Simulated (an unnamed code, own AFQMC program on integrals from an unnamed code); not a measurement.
# FeN+ (triplet): AFQMC on the coupled-cluster ladder, def2-SVP, part 2 of 2

unnamed code, Gaussian basis, and an in-house AFQMC program on its integrals; all values are calculated; def2-SVP, frozen cores. The steps go on from the part before.

### Step 12. Phaseless AFQMC, single-determinant trial on UHF

It reads the integrals that the CCSD(T) run on this determinant wrote.

On the command line:

```bash
$ afqmc ham --method phaseless --trial hf --walkers 120 --populations 1 --least-time 40 --time-step 0.005 --steps-per-block 20 --equilibration-blocks 160 --max-blocks 600 --target-error 0.00126 --factor-cut 1e-05 --start spin_pure --seed 4833 --taylor-order 6
```

What it wrote:

```text
orbitals 35  electrons 7 5  factors 296 of 475
reference energy -1316.31578906 Eh
CCSD correlation -0.24365436 Eh in 21 cycles, weight of the determinant in the CISD state 0.7344
energy of the start -1316.343858 Eh
 block  time / (1/Eh)  mean weight  energy / Eh
     1     0.100  1.0026  -1316.441521
     2     0.200  1.0042  -1316.487799
     3     0.300  1.0053  -1316.529079
     4     0.400  1.0021  -1316.557309
     5     0.500  1.0009  -1316.570207
     6     0.600  0.9997  -1316.572924
     7     0.700  0.9986  -1316.589174
     8     0.800  1.0001  -1316.584350
     9     0.900  0.9989  -1316.597878
    10     1.000  1.0003  -1316.606112
    20     2.000  1.0021  -1316.598223
    39     3.900  1.0012  -1316.628633
    58     5.800  1.0018  -1316.611980
    77     7.700  1.0007  -1316.569290
    96     9.600  0.9993  -1316.578039
   115    11.500  0.9987  -1316.612160
   134    13.400  0.9961  -1316.567904
   153    15.300  0.9996  -1316.546641
   172    17.200  1.0004  -1316.607495
   191    19.100  1.0002  -1316.593732
   210    21.000  1.0007  -1316.615264
   229    22.900  1.0009  -1316.595927
   248    24.800  1.0003  -1316.619702
   267    26.700  1.0008  -1316.603825
   286    28.600  1.0014  -1316.586235
   305    30.500  0.9980  -1316.656197
   324    32.400  0.9997  -1316.581600
   343    34.300  1.0031  -1316.613443
   362    36.200  1.0022  -1316.592099
   381    38.100  0.9985  -1316.569981
   400    40.000  1.0013  -1316.638329
   419    41.900  0.9998  -1316.599882
   438    43.800  1.0010  -1316.604922
   457    45.700  1.0011  -1316.562744
   476    47.600  1.0018  -1316.619882
   495    49.500  0.9999  -1316.572351
   514    51.400  0.9997  -1316.545915
   533    53.300  1.0013  -1316.613330
   552    55.200  0.9961  -1316.631721
   571    57.100  0.9990  -1316.628923
   590    59.000  0.9994  -1316.577113
   609    60.900  0.9979  -1316.571655
   628    62.800  1.0009  -1316.599795
   647    64.700  1.0012  -1316.581849
   666    66.600  0.9993  -1316.651959
   685    68.500  1.0035  -1316.605083
   704    70.400  1.0011  -1316.608788
   723    72.300  1.0010  -1316.565416
   742    74.200  0.9983  -1316.589815
blocks merged  error / Eh  count
     1  0.001144  600
     2  0.001519  300
     4  0.001936  150
     8  0.002281  75
    16  0.002520  37
    32  0.002382  18
    64  0.002170  9
energy -1316.597472 +/- 0.002520 Eh
```

Hardware: 1 thread of Arm Neoverse V1, shared host.

Energy -35826.4423 ± 0.0686 eV. Caveats: constraint bias not in the error; error above the target; large difference.

### Step 13. Free-projection AFQMC, CISD trial on UHF

It reads the integrals that the CCSD(T) run on this determinant wrote.

On the command line:

```bash
$ afqmc ham --method free --trial cisd --walkers 60 --time-step 0.03 --max-blocks 80 --target-error 0.00042 --factor-cut 1e-05 --seed 7049 --times 0,0.21,0.42,0.81,1.2,1.8,2.4,3 --taylor-order 8
```

What it wrote:

```text
orbitals 35  electrons 7 5  factors 296 of 475
reference energy -1316.31578906 Eh
CCSD correlation -0.24365436 Eh in 21 cycles, weight of the determinant in the CISD state 0.7344
repeat  energy at the last time / Eh  error
    10  -1316.588786  0.007871
    20  -1316.585217  0.004309
    30  -1316.578385  0.003562
    40  -1316.576048  0.002999
    50  -1316.577379  0.002619
    60  -1316.577556  0.002431
    70  -1316.577785  0.002175
    80  -1316.577415  0.001945
time / (1/Eh)  energy / Eh  error  mean overlap
  0.00  -1316.559738  0.000608  1.3596
  0.21  -1316.566750  0.000536  1.3597
  0.42  -1316.569668  0.000686  1.3568
  0.81  -1316.572691  0.000748  1.3641
  1.20  -1316.573017  0.001036  1.3613
  1.80  -1316.574060  0.001140  1.3873
  2.40  -1316.575327  0.001522  1.4099
  3.00  -1316.577415  0.001945  1.4065
energy -1316.577415 +/- 0.001945 Eh
```

Hardware: 1 thread of Arm Neoverse V1, shared host.

Energy -35825.8966 ± 0.0529 eV. The run doesn't count as converged. Caveats: remainder of the start not in the error; start is not spin pure; error above the target; large difference.

### Step 14. CCSD(T) on ROHF

in.yaml reads:

```yaml
crystal:
  periodic: [false, false, false]
  atoms:
    - {symbol: Fe, position_ang: [0.000000, 0.000000, 0.000000]}
    - {symbol: N, position_ang: [0.000000, 0.000000, 1.727600]}
basis:
  gaussian: {orbitals: def2-SVP}
total_charge: 1
magnetization: {spin_polarized: false, initial_magnetization: 2}
correlation: {method: ccsd_t, electrons: outside_noble_gas, hamiltonian_folder: ham}
```

On the command line:

```bash
$ dft run in.yaml --threads 1 --pin off --events-out ev --progress --plain --max-ram 1843MiB
```

What it wrote (excerpt; [...] marks lines left out):

```text
Functional definition: HF
  name "HF"
  cite "Fock, Z. Phys. 61, 126 (1930) doi:10.1007/BF01340294"
  parent pbe
[...]
475 factors; integrals over basis functions are off by at most 6.4e-4 eV
[...]
mean field -35813.74856565 eV, -1316.1309843570 hartree, gradient 5.4e-6 eV, S^2 2.000000; 71 other end points of the search recorded, 0 dependent functions left out
[...]
determinant -35813.74856565 eV, -1316.1309843570 hartree, with singles and doubles -35822.19726529 eV, -1316.4414683422 hartree
determinant -35813.19743192 eV, -1316.1107305661 hartree, with singles and doubles -35822.93384632 eV, -1316.4685371957 hartree
determinant -35813.15882427 eV, -1316.1093117609 hartree, with singles and doubles -35822.98796839 eV, -1316.4705261452 hartree
determinant -35813.07528504 eV, -1316.1062417510 hartree, with singles and doubles -35822.88611818 eV, -1316.4667832190 hartree
[...]
determinant -35809.29780300 eV, -1315.9674218464 hartree, with singles and doubles -35823.26243784 eV, -1316.4806127113 hartree
determinant -35809.29780300 eV, -1315.9674218464 hartree, with singles and doubles -35824.51626994 eV, -1316.5266901909 hartree
unrestricted determinant -35818.77735773 eV, -1316.3157890571 hartree, S^2 4.2937
10 core orbitals not correlated: weight in the atoms' cores, before any rotation towards them, 0.999 or more for the frozen orbitals, at most 0.000 for the correlated occupied ones
reference -35812.98973698 eV, -1316.1030979179 hartree; 7, 5 occupied and 28, 30 virtual orbitals, 475 factors
second order -7.34613988 eV of doubles, -0.04274647 eV of singles
cycle   1  -11.96815241 eV  change    3.8e-6 eV  update   5.0e-6
[...]
cycle   5  -11.96813812 eV  change    2.5e-6 eV  update   1.5e-6
perturbative correction -2.72819948 eV, -0.1002594818 hartree
WARN: the results are in doubt because among natural orbitals full CI differs from the method by +1.117 eV
Total energy: -35827.68607458 eV, -1316.6431783631 hartree
In doubt: among natural orbitals full CI differs from the method by +1.117 eV
```

Run time: 46 s. Hardware: 1 thread of Arm Neoverse V1, shared host; peak memory 0.31 GiB.

From the report: correlation -14.6963 eV; T1 0.319; largest double amplitude 0.44. Mind the lines of doubt at the end of the log.

This run also writes the integrals to the folder ham.

### Step 15. CCSDT(Q) on ROHF

Edit in.yaml of step 14 so:

```diff
@@ -9,2 +9,2 @@
 magnetization: {spin_polarized: false, initial_magnetization: 2}
-correlation: {method: ccsd_t, electrons: outside_noble_gas, hamiltonian_folder: ham}
+correlation: {method: ccsdt_q, electrons: outside_noble_gas}
```

Same command.

What it wrote (excerpt; [...] marks lines left out):

```text
Functional definition: HF
  name "HF"
  cite "Fock, Z. Phys. 61, 126 (1930) doi:10.1007/BF01340294"
  parent pbe
[...]
815 factors; integrals over basis functions are off by at most 1.7e-7 eV
[...]
mean field -35813.74870366 eV, -1316.1309894288 hartree, gradient 5.6e-6 eV, S^2 2.000000; 69 other end points of the search recorded, 0 dependent functions left out
[...]
determinant -35813.74870366 eV, -1316.1309894288 hartree, with singles and doubles -35822.19743325 eV, -1316.4414745144 hartree
determinant -35813.19756926 eV, -1316.1107356130 hartree, with singles and doubles -35822.93403313 eV, -1316.4685440606 hartree
determinant -35813.15896606 eV, -1316.1093169718 hartree, with singles and doubles -35822.98815763 eV, -1316.4705330993 hartree
determinant -35813.07542706 eV, -1316.1062469701 hartree, with singles and doubles -35822.88631341 eV, -1316.4667903933 hartree
[...]
determinant -35809.29796119 eV, -1315.9674276597 hartree, with singles and doubles -35823.26244682 eV, -1316.4806130412 hartree
determinant -35809.29796119 eV, -1315.9674276597 hartree, with singles and doubles -35824.51638348 eV, -1316.5266943634 hartree
unrestricted determinant -35818.77744004 eV, -1316.3157920821 hartree, S^2 4.2936
10 core orbitals not correlated: weight in the atoms' cores, before any rotation towards them, 0.999 or more for the frozen orbitals, at most 0.000 for the correlated occupied ones
reference -35812.98986318 eV, -1316.1031025556 hartree; 7, 5 occupied and 28, 30 virtual orbitals, 815 factors
second order -7.34618611 eV of doubles, -0.04274616 eV of singles
cycle   1  -7.47232519 eV  change   -8.2e-2 eV  update   2.3e-1
[...]
cycle   9  -12.83027038 eV  change    1.1e-7 eV  update   7.0e-8
perturbative correction -1.44056426 eV, -0.0529397600 hartree
WARN: the results are in doubt because among natural orbitals full CI differs from the method by -0.301 eV
Total energy: -35827.26069782 eV, -1316.6275460554 hartree
In doubt: among natural orbitals full CI differs from the method by -0.301 eV
```

Wall time 2.1 min (1 thread of Arm Neoverse V1, shared host); peak memory 0.65 GiB.

From the report: correlation -14.2708 eV; T1 0.323; largest double amplitude 0.44. The program marks this result as in doubt; its last lines say why.

### Step 16. Phaseless AFQMC, CISD trial on ROHF

It reads the integrals that the CCSD(T) run on this determinant wrote.

On the command line:

```bash
$ afqmc ham --method phaseless --trial cisd --walkers 60 --populations 1 --least-time 40 --time-step 0.005 --steps-per-block 50 --equilibration-blocks 40 --max-blocks 300 --target-error 0.00042 --factor-cut 1e-05 --start spin_pure --seed 4093 --release-times 0.24,0.6,1.2,2,3,4.2 --release-step 0.04 --release-every 4 --taylor-order 6
```

What it wrote:

```text
orbitals 35  electrons 7 5  factors 296 of 475
reference energy -1316.10309792 Eh
CCSD correlation -0.43982091 Eh in 36 cycles, weight of the determinant in the CISD state 0.1290
energy of the start -1316.542910 Eh
 block  time / (1/Eh)  mean weight  energy / Eh
     1     0.250  1.0018  -1316.540753
     2     0.500  1.0015  -1316.546651
     3     0.750  1.0023  -1316.553152
     4     1.000  1.0014  -1316.555158
     5     1.250  1.0030  -1316.555686
     6     1.500  0.9986  -1316.560675
     7     1.750  0.9977  -1316.565189
     8     2.000  1.0012  -1316.577731
     9     2.250  1.0024  -1316.575448
    10     2.500  0.9981  -1316.578915
    17     4.250  1.0005  -1316.550291
    25     6.250  0.9981  -1316.566401
    33     8.250  1.0008  -1316.643882
    41    10.250  0.9985  -1316.638712
    49    12.250  0.9952  -1316.575449
    57    14.250  0.9998  -1316.588616
    65    16.250  1.0019  -1316.525439
    73    18.250  0.9976  -1316.599075
    81    20.250  0.9973  -1316.509606
    89    22.250  1.0015  -1316.490866
    97    24.250  0.9983  -1316.561783
   105    26.250  0.9978  -1316.545129
   113    28.250  0.9988  -1316.555657
   121    30.250  0.9894  -1316.531541
   129    32.250  1.0052  -1316.595830
   137    34.250  0.9938  -1316.633049
   145    36.250  0.9981  -1316.534876
   153    38.250  0.9967  -1316.602096
   161    40.250  0.9955  -1316.517890
   169    42.250  0.9966  -1316.547876
   177    44.250  0.9995  -1316.599313
   185    46.250  1.0043  -1316.604531
   193    48.250  0.9985  -1316.561104
   201    50.250  0.9991  -1316.580818
   209    52.250  0.9985  -1316.511490
   217    54.250  0.9998  -1316.513545
   225    56.250  0.9987  -1316.685681
   233    58.250  1.0065  -1316.630414
   241    60.250  1.0010  -1316.547555
   249    62.250  1.0016  -1316.583451
   257    64.250  1.0022  -1316.497926
   265    66.250  1.0037  -1316.535363
   273    68.250  1.0041  -1316.585523
   281    70.250  1.0003  -1316.539982
   289    72.250  1.0023  -1316.652816
   297    74.250  1.0022  -1316.646031
   305    76.250  0.9993  -1316.646367
   313    78.250  1.0004  -1316.511309
   321    80.250  1.0005  -1316.530091
   329    82.250  0.9976  -1316.601515
   337    84.250  1.0002  -1316.559498
blocks merged  error / Eh  count
     1  0.003239  300
     2  0.003904  150
     4  0.004717  75
     8  0.005435  37
    16  0.005255  18
    32  0.004644  9
released: time / (1/Eh)  energy / Eh  error  mean overlap
  0.24  -1316.558289  0.005724  1.0018
  0.60  -1316.562824  0.007983  0.9944
  1.20  -1316.572540  0.010646  1.0016
  2.00  -1316.553596  0.014122  1.0603
  3.00  -1316.624702  0.037305  0.9250
  4.20  -1316.508073  0.050406  1.1395
energy -1316.557968 +/- 0.005435 Eh
```

Hardware: 1 thread of Arm Neoverse V1, shared host.

Energy -35825.3674 ± 0.1479 eV. The run doesn't count as converged. Caveats: constraint bias not in the error; error above the target; large difference.

### Step 17. Free-projection AFQMC, CISD trial on ROHF

It reads the integrals that the CCSD(T) run on this determinant wrote.

On the command line:

```bash
$ afqmc ham --method free --trial cisd --walkers 60 --time-step 0.03 --max-blocks 80 --target-error 0.00042 --factor-cut 1e-05 --seed 7049 --times 0,0.21,0.42,0.81,1.2,1.8,2.4,3 --taylor-order 8
```

What it wrote:

```text
orbitals 35  electrons 7 5  factors 296 of 475
reference energy -1316.10309792 Eh
CCSD correlation -0.43982091 Eh in 36 cycles, weight of the determinant in the CISD state 0.1290
repeat  energy at the last time / Eh  error
    10  -1316.579566  0.044617
    20  -1316.605087  0.028726
    30  -1316.583823  0.021627
    40  -1316.586614  0.017302
    50  -1316.589216  0.014650
    60  -1316.581337  0.013239
    70  -1316.581294  0.011730
    80  -1316.573862  0.011648
time / (1/Eh)  energy / Eh  error  mean overlap
  0.00  -1316.539298  0.003751  7.7102
  0.21  -1316.552300  0.003427  7.7009
  0.42  -1316.559543  0.003531  7.6991
  0.81  -1316.564400  0.004136  7.8781
  1.20  -1316.565293  0.005186  7.8762
  1.80  -1316.574238  0.006041  7.9355
  2.40  -1316.577619  0.008623  8.1501
  3.00  -1316.573862  0.011648  8.3758
energy -1316.573862 +/- 0.011648 Eh
```

Hardware: 1 thread of Arm Neoverse V1, shared host.

Energy -35825.7999 ± 0.3170 eV. The run doesn't count as converged. Caveats: remainder of the start not in the error; error above the target; large difference.

### Step 18. AFQMC on the ladder

On the UHF determinant, counted from CCSDT(Q) (a yardstick, not exact):

```tsv
level	energy (eV)	from CCSDT(Q) (meV)	statistical error (meV)
HF	-35818.7774	+7344.4	
MP2	-35824.1315	+1990.3	
CCSD	-35825.4075	+714.2	
CCSD(T)	-35825.7590	+362.7	
CCSDT(Q)	-35826.1218	0.0	
Phaseless AFQMC, single-determinant trial, step 0.005, 120 walkers	-35826.4423	-320.6	68.6
```

The functionals' totals stand on their own zeros and serve differences with other points: PBE -35851.944 eV; r2SCAN -35858.686 eV; PBE0 -35851.942 eV; B3LYP -35860.578 eV; wB97M-V -35857.140 eV; B2PLYP -35850.054 eV.

### Step 19. Outcome

The summary covers parts 1 to 2.

```
                                                      quantity              value
                                  CCSD(T) on UHF from CCSDT(Q)         +362.7 meV
Phaseless AFQMC, single-determinant trial on UHF from CCSDT(Q)  -320.6 ± 68.6 meV
```

What this shows: Error bars are statistical and leave out the constraint, the time step and what remains of the start.
